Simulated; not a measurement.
# InPt3: a listed cell, distorted in several ways, part 2 of 2

A set of self-consistent runs on InPt3 under further strains and shifts, to map its energy surface near the listed cell.

DFT PBEsol, scalar-relativistic, plane waves, PAW.

## 4. A change within a subgroup

What differs from the listed cell: strain xx, yy, zz, yz, xz, xy = -1.4, +7.6, -1.4, +0.0, +0.0, +0.0 %.

Contents of input.yaml:

```yaml
crystal:
  lattice:
    - [3.93344416, 0.0, 0.0]
    - [0.0, 4.29236416, 0.0]
    - [0.0, 0.0, 3.93344416]
  atoms:
    - { symbol: In, position: [0.0, 0.0, 0.0] }
    - { symbol: Pt, position: [0.5, 0.5, 0.0] }
    - { symbol: Pt, position: [0.0, 0.5, 0.5] }
    - { symbol: Pt, position: [0.5, 0.0, 0.5] }
basis:
  ecutwfc: 420
kpoints:
  mp_grid: { grid: [10, 8, 10] }
hamiltonian:
  xc: pbesol
scf:
  occupations: { method: gaussian, width: 0.1 }
output:
  forces: true
  stress: true
  eigenvalues: true
```

Run with:

```sh
> dft run input.yaml --threads 1 --pin off --max-ram 1331MiB --backend cpu --events-out ev --progress --plain --runs-dir out
```

What it wrote, cut to the lines that bear on the results:

```text
Warning: RAYON_NUM_THREADS=1 ignored (pool sized by the plan → 1); use --threads N
[...]
Pseudopotentials: kind: paw
Pseudopotential: In, paw, valence charge 13, recommended cutoff 420 eV (normal), In.paw
Pseudopotential: Pt, paw, valence charge 18, recommended cutoff 420 eV (normal), Pt.paw
Functional definition: PBEsol
[...]
Crystal: 4 atoms, lattice volume = 66.411 Å³
Basis set: ecut = 420 eV, 1295 PW (Γ), exchange–correlation on 54×60×54 points (8 copies of the dense FFT grid, shifted against one another)
Bands: 41, of which v1, the nominal top of the filled ones, is band 34 counted from 1 (33 counted from 0)
Symmetry: 16 space group operations
Space group: P4/mmm (ITA 123), of the structure as read, at distance tolerance 4.0e-5 Å
k-points: 105 of 800
[...]
SCF iter   1: F=—  HF=-42678.190641 eV  |F-HF|=—  |Δ(HF+E_count)|=         —  Δρ=9.44e-3  dr2=6.43e-2  ethr=1.77e-3  ⟨swp⟩=6.0  Hψ=15586  notcnv=0  defer=15
[...]
SCF iter   7: F=-42678.176454 eV  HF=-42678.176455 eV  |F-HF|=4.07e-9  |Δ(HF+E_count)|=   6.51e-8  Δρ=4.28e-6  dr2=1.13e-8  ethr=1.49e-10  ⟨swp⟩=8.2  Hψ=16958  notcnv=0
[...]
SCF converged after 7 iterations
Free energy (F): -42678.176454 eV
[...]
E sigma→0 (E₀):  -42678.166418 eV
Entropy (-TS):   -0.020074 eV (-5.018 meV/atom)
Fermi energy:    19.551880 eV
[...]
--- Forces (eV/Å), atoms counted from 1 ---
  atom   1  In     0.00000000     0.00000000     0.00000000
  atom   2  Pt     0.00000000     0.00000000     0.00000000
  atom   3  Pt     0.00000000     0.00000000     0.00000000
  atom   4  Pt     0.00000000     0.00000000     0.00000000
[...]
--- Stress (GPa, compression-positive) ---
       -4.567115       0.000000       0.000000
        0.000000     -14.049468       0.000000
        0.000000       0.000000      -4.567115
  P = ⅓ Tr σ = -7.7279 GPa (-77.279 kbar)
--- Band table (eV; the first three rows and the last of 105) ---
[...]
```

Run time: 25 s. Hardware: 1 thread of an Arm CPU, shared host; peak memory 0.51 GiB.

## 5. Changed: dr2_threshold 1.0e-09

input.yaml: that of step 4 with these lines changed.

```diff
@@ -18,5 +18,6 @@
   occupations: { method: gaussian, width: 0.1 }
+  convergence: { dr2_threshold: 1.0e-09 }
 output:
   forces: true
+  eigenvalues: true
   stress: true
-  eigenvalues: true
```

Run with:

```sh
> dft run input.yaml --threads 1 --pin off --max-ram 1331MiB --backend cpu --events-out ev --progress --plain --runs-dir out
```

What it wrote, cut to the lines that bear on the results:

```text
Warning: output.stress: scf.convergence.dr2_threshold = 1e-9 eV is looser than the 4e-10 eV advised for a printed stress (1e-10 eV for each atom of the cell: 4). What an SCF threshold leaves in a stress goes as its square root, and in the free energy as the threshold itself, and one [...]
Warning: RAYON_NUM_THREADS=1 ignored (pool sized by the plan → 1); use --threads N
[...]
[... 4 set-up lines as earlier in the session ...]
[...]
Crystal: 4 atoms, lattice volume = 66.411 Å³
Basis set: ecut = 420 eV, 1295 PW (Γ), exchange–correlation on 54×60×54 points (8 copies of the dense FFT grid, shifted against one another)
Bands: 41, of which v1, the nominal top of the filled ones, is band 34 counted from 1 (33 counted from 0)
[... 2 set-up lines as earlier in the session ...]
k-points: 105 of 800
[...]
SCF iter   1: F=—  HF=-42678.190641 eV  |F-HF|=—  |Δ(HF+E_count)|=         —  Δρ=9.44e-3  dr2=6.43e-2  ethr=1.77e-3  ⟨swp⟩=6.0  Hψ=15586  notcnv=0  defer=15
[...]
SCF iter   9: F=-42678.176455 eV  HF=-42678.176455 eV  |F-HF|=1.46e-11  |Δ(HF+E_count)|=  1.89e-10  Δρ=2.17e-7  dr2=2.72e-11  ethr=1.49e-12  ⟨swp⟩=4.0  Hψ=12838  notcnv=0
[...]
SCF converged after 9 iterations
Free energy (F): -42678.176455 eV
[...]
E sigma→0 (E₀):  -42678.166418 eV
Entropy (-TS):   -0.020074 eV (-5.018 meV/atom)
Fermi energy:    19.551888 eV
[...]
--- Forces (eV/Å), atoms counted from 1 ---
  atom   1  In     0.00000000     0.00000000     0.00000000
  atom   2  Pt     0.00000000     0.00000000     0.00000000
  atom   3  Pt     0.00000000     0.00000000    -0.00000000
  atom   4  Pt     0.00000000     0.00000000     0.00000000
[...]
--- Stress (GPa, compression-positive) ---
       -4.567050       0.000000       0.000000
        0.000000     -14.049380       0.000000
        0.000000       0.000000      -4.567050
  P = ⅓ Tr σ = -7.7278 GPa (-77.278 kbar)
--- Band table (eV; the first three rows and the last of 105) ---
[...]
```

Wall time 31 s (1 thread of an Arm CPU, shared host); peak memory 0.51 GiB.

| run | ending | energy change | pressure (GPa) | gap (eV) | force (eV/Å) | cycles | time |
| --- | --- | --- | --- | --- | --- | --- | --- |
| step 4 | converged | 0 | -7.7 | 0.00 | 0.00 | 7 | 25 s |
| variant | converged | 0.0 meV/atom | -7.7 | 0.00 | 0.00 | 9 | 31 s |

The changed convergence setting doesn't alter the result here (within 0.5 meV/atom). Cost: 9 SCF cycles against 7.

## 6. A distortion that keeps the symmetry

The change: strain xx, yy, zz, yz, xz, xy = +4.8, +4.8, +4.8, +0.0, +0.0, +0.0 %.

input.yaml: that of step 4 with these lines changed.

```diff
@@ -2,5 +2,5 @@
   lattice:
-    - [3.93344416, 0.0, 0.0]
-    - [0.0, 4.29236416, 0.0]
-    - [0.0, 0.0, 3.93344416]
+    - [4.18077992, 0.0, 0.0]
+    - [0.0, 4.18077992, 0.0]
+    - [0.0, 0.0, 4.18077992]
   atoms:
@@ -13,3 +13,3 @@
 kpoints:
-  mp_grid: { grid: [10, 8, 10] }
+  mp_grid: { grid: [10, 10, 10] }
 hamiltonian:
```

Run with:

```sh
> dft run input.yaml --threads 1 --pin off --max-ram 1331MiB --backend cpu --events-out ev --progress --plain --runs-dir out
```

What it wrote, cut to the lines that bear on the results:

```text
Warning: RAYON_NUM_THREADS=1 ignored (pool sized by the plan → 1); use --threads N
[...]
[... 4 set-up lines as earlier in the session ...]
[...]
Crystal: 4 atoms, lattice volume = 73.076 Å³
Basis set: ecut = 420 eV, 1365 PW (Γ), exchange–correlation on 60×60×60 points (8 copies of the dense FFT grid, shifted against one another)
Bands: 41, of which v1, the nominal top of the filled ones, is band 34 counted from 1 (33 counted from 0)
Symmetry: 48 space group operations
Space group: Pm-3m (ITA 221), of the structure as read, at distance tolerance 4.2e-5 Å
k-points: 56 of 1000
[...]
SCF iter   1: F=—  HF=-42677.643260 eV  |F-HF|=—  |Δ(HF+E_count)|=         —  Δρ=9.21e-3  dr2=6.61e-2  ethr=1.77e-3  ⟨swp⟩=6.2  Hψ=8294  notcnv=0  defer=9
[...]
SCF iter   7: F=-42677.628881 eV  HF=-42677.628881 eV  |F-HF|=4.12e-9  |Δ(HF+E_count)|=   3.64e-8  Δρ=3.57e-6  dr2=1.06e-8  ethr=1.49e-10  ⟨swp⟩=4.0  Hψ=7110  notcnv=0
[...]
SCF converged after 7 iterations
Free energy (F): -42677.628881 eV
[...]
E sigma→0 (E₀):  -42677.619951 eV
Entropy (-TS):   -0.017860 eV (-4.465 meV/atom)
Fermi energy:    17.152707 eV
[...]
--- Forces (eV/Å), atoms counted from 1 ---
  atom   1  In    -0.00000000     0.00000000    -0.00000000
  atom   2  Pt     0.00000000    -0.00000000     0.00000000
  atom   3  Pt     0.00000000     0.00000000     0.00000000
  atom   4  Pt     0.00000000    -0.00000000    -0.00000000
[...]
--- Stress (GPa, compression-positive) ---
      -21.652780       0.000000       0.000000
       -0.000000     -21.652780       0.000000
        0.000000       0.000000     -21.652780
  P = ⅓ Tr σ = -21.6528 GPa (-216.528 kbar)
--- Band table (eV; the first three rows and the last of 56) ---
[...]
```

It took 15 s on 1 thread of an Arm CPU, shared host; peak memory 0.45 GiB.

## 7. The same system, input altered

input.yaml: that of step 6 with these lines changed.

```diff
@@ -17,6 +17,6 @@
 scf:
-  occupations: { method: gaussian, width: 0.1 }
+  max_iter: 50
 output:
   forces: true
+  eigenvalues: true
   stress: true
-  eigenvalues: true
```

Run with:

```sh
> dft run input.yaml --threads 1 --pin off --max-ram 1331MiB --backend cpu --events-out ev --progress --plain --runs-dir out
```

What it wrote:

```text
Error: YAML parse error: `scf.occupations.method` is required: fixed only where the cell keeps a band gap throughout the run, explicit beside scf.occupations.values (under evaluate: without them), else a smearing such as fermi_dirac (scf.occupations.width is optional; its entry in the input reference gives the default)
```

Wall time 0.01 s (1 thread, shared host); peak memory 0.05 GiB.

## 8. Why it ended so

The run ended at the input check. Its message: «`scf.occupations.method` is required: fixed only where the cell keeps a band gap throughout the run, explicit beside scf.occupations.values (under evaluate: without them) ...»

In the input, scf.occupations.method is missing; scf.occupations.width is missing. The input leaves out something that has no default.

The cure: set scf.occupations.method to gaussian and scf.occupations.width to 0.1.

## 9. A change within the space group

The change: strain xx, yy, zz, yz, xz, xy = +4.3, +4.3, +4.3, +0.0, +0.0, +0.0 %.

input.yaml: that of step 6 with these lines changed.

```diff
@@ -2,5 +2,5 @@
   lattice:
-    - [4.18077992, 0.0, 0.0]
-    - [0.0, 4.18077992, 0.0]
-    - [0.0, 0.0, 4.18077992]
+    - [4.16000244, 0.0, 0.0]
+    - [0.0, 4.16000244, 0.0]
+    - [0.0, 0.0, 4.16000244]
   atoms:
@@ -22 +22,2 @@
   eigenvalues: true
+  populations: true
```

Run with:

```sh
> dft run input.yaml --threads 1 --pin off --max-ram 1331MiB --backend cpu --events-out ev --progress --plain --runs-dir out
```

What it wrote, cut to the lines that bear on the results:

```text
Warning: RAYON_NUM_THREADS=1 ignored (pool sized by the plan → 1); use --threads N
[...]
[... 4 set-up lines as earlier in the session ...]
[...]
Crystal: 4 atoms, lattice volume = 71.991 Å³
Basis set: ecut = 420 eV, 1365 PW (Γ), exchange–correlation on 60×60×60 points (8 copies of the dense FFT grid, shifted against one another)
Bands: 41, of which v1, the nominal top of the filled ones, is band 34 counted from 1 (33 counted from 0)
[... 2 set-up lines as earlier in the session ...]
k-points: 56 of 1000
[...]
SCF converged after 7 iterations
Free energy (F): -42677.770298 eV
[...]
E sigma→0 (E₀):  -42677.761559 eV
Entropy (-TS):   -0.017478 eV (-4.369 meV/atom)
Fermi energy:    17.509808 eV
[...]
--- Forces (eV/Å), atoms counted from 1 ---
  atom   1  In    -0.00000000     0.00000000     0.00000000
  atom   2  Pt     0.00000000    -0.00000000    -0.00000000
  atom   3  Pt     0.00000000    -0.00000000    -0.00000000
  atom   4  Pt     0.00000000    -0.00000000    -0.00000000
[...]
--- Stress (GPa, compression-positive) ---
      -20.113510      -0.000000       0.000000
        0.000000     -20.113510       0.000000
        0.000000       0.000000     -20.113510
  P = ⅓ Tr σ = -20.1135 GPa (-201.135 kbar)
--- Band table (eV; the first three rows and the last of 56) ---
[...]
--- Löwdin populations: 4 sites ---
  site symbol       q [e]
     0     In     13.3423
     1     Pt     17.7597
     2     Pt     17.7597
     3     Pt     17.7597
  spilling = 0.005652 (of n_electrons = 67.000000)
```

Wall time 19 s (1 thread of an Arm CPU, shared host); peak memory 0.44 GiB.

Site by site:

```
atom  Löwdin electrons
 In1             13.34
 Pt2             17.76
 Pt3             17.76
 Pt4             17.76
```

The Löwdin counts miss 0.38 of the 67 electrons, which the atomic orbitals do not span, so they are no charges.

## 10. Summary of results

This closing draws on all 2 parts.

| step | case | energy (meV/atom) | pressure (GPa) | largest force (eV/Å) | gap on the mesh (eV) |
| --- | --- | --- | --- | --- | --- |
| 2 | a distortion of lower symmetry | +0.0 | 11.3 | 1.00 | 0.00 |
| 4 | a change within a subgroup | -83.3* | -7.7 | 0.00 | 0.00 |
| 6 | a distortion that keeps the symmetry | +53.3* | -21.7 | 0.00 | 0.00 |
| 9 | a change within the space group | +17.9* | -20.1 | 0.00 | 0.00 |

Energies are counted from step 2, with the smearing taken to zero; a star marks another k mesh, which can shift energies by itself, so starred rows don't rank against the others. A gap of 0.00 means none on the mesh at this level.

**Reading.** Among the distorted cells of the listed formula and level the largest force, 1.00 eV/Å, comes in step 2, shared by 3 atoms. The pressure is 11.3 GPa in the smallest cell and -21.7 GPa in the largest; between them shape and moved atoms count too. The distorted cells of the listed formula and level show no gap on the mesh. The runs treat Pt without spin-orbit coupling.
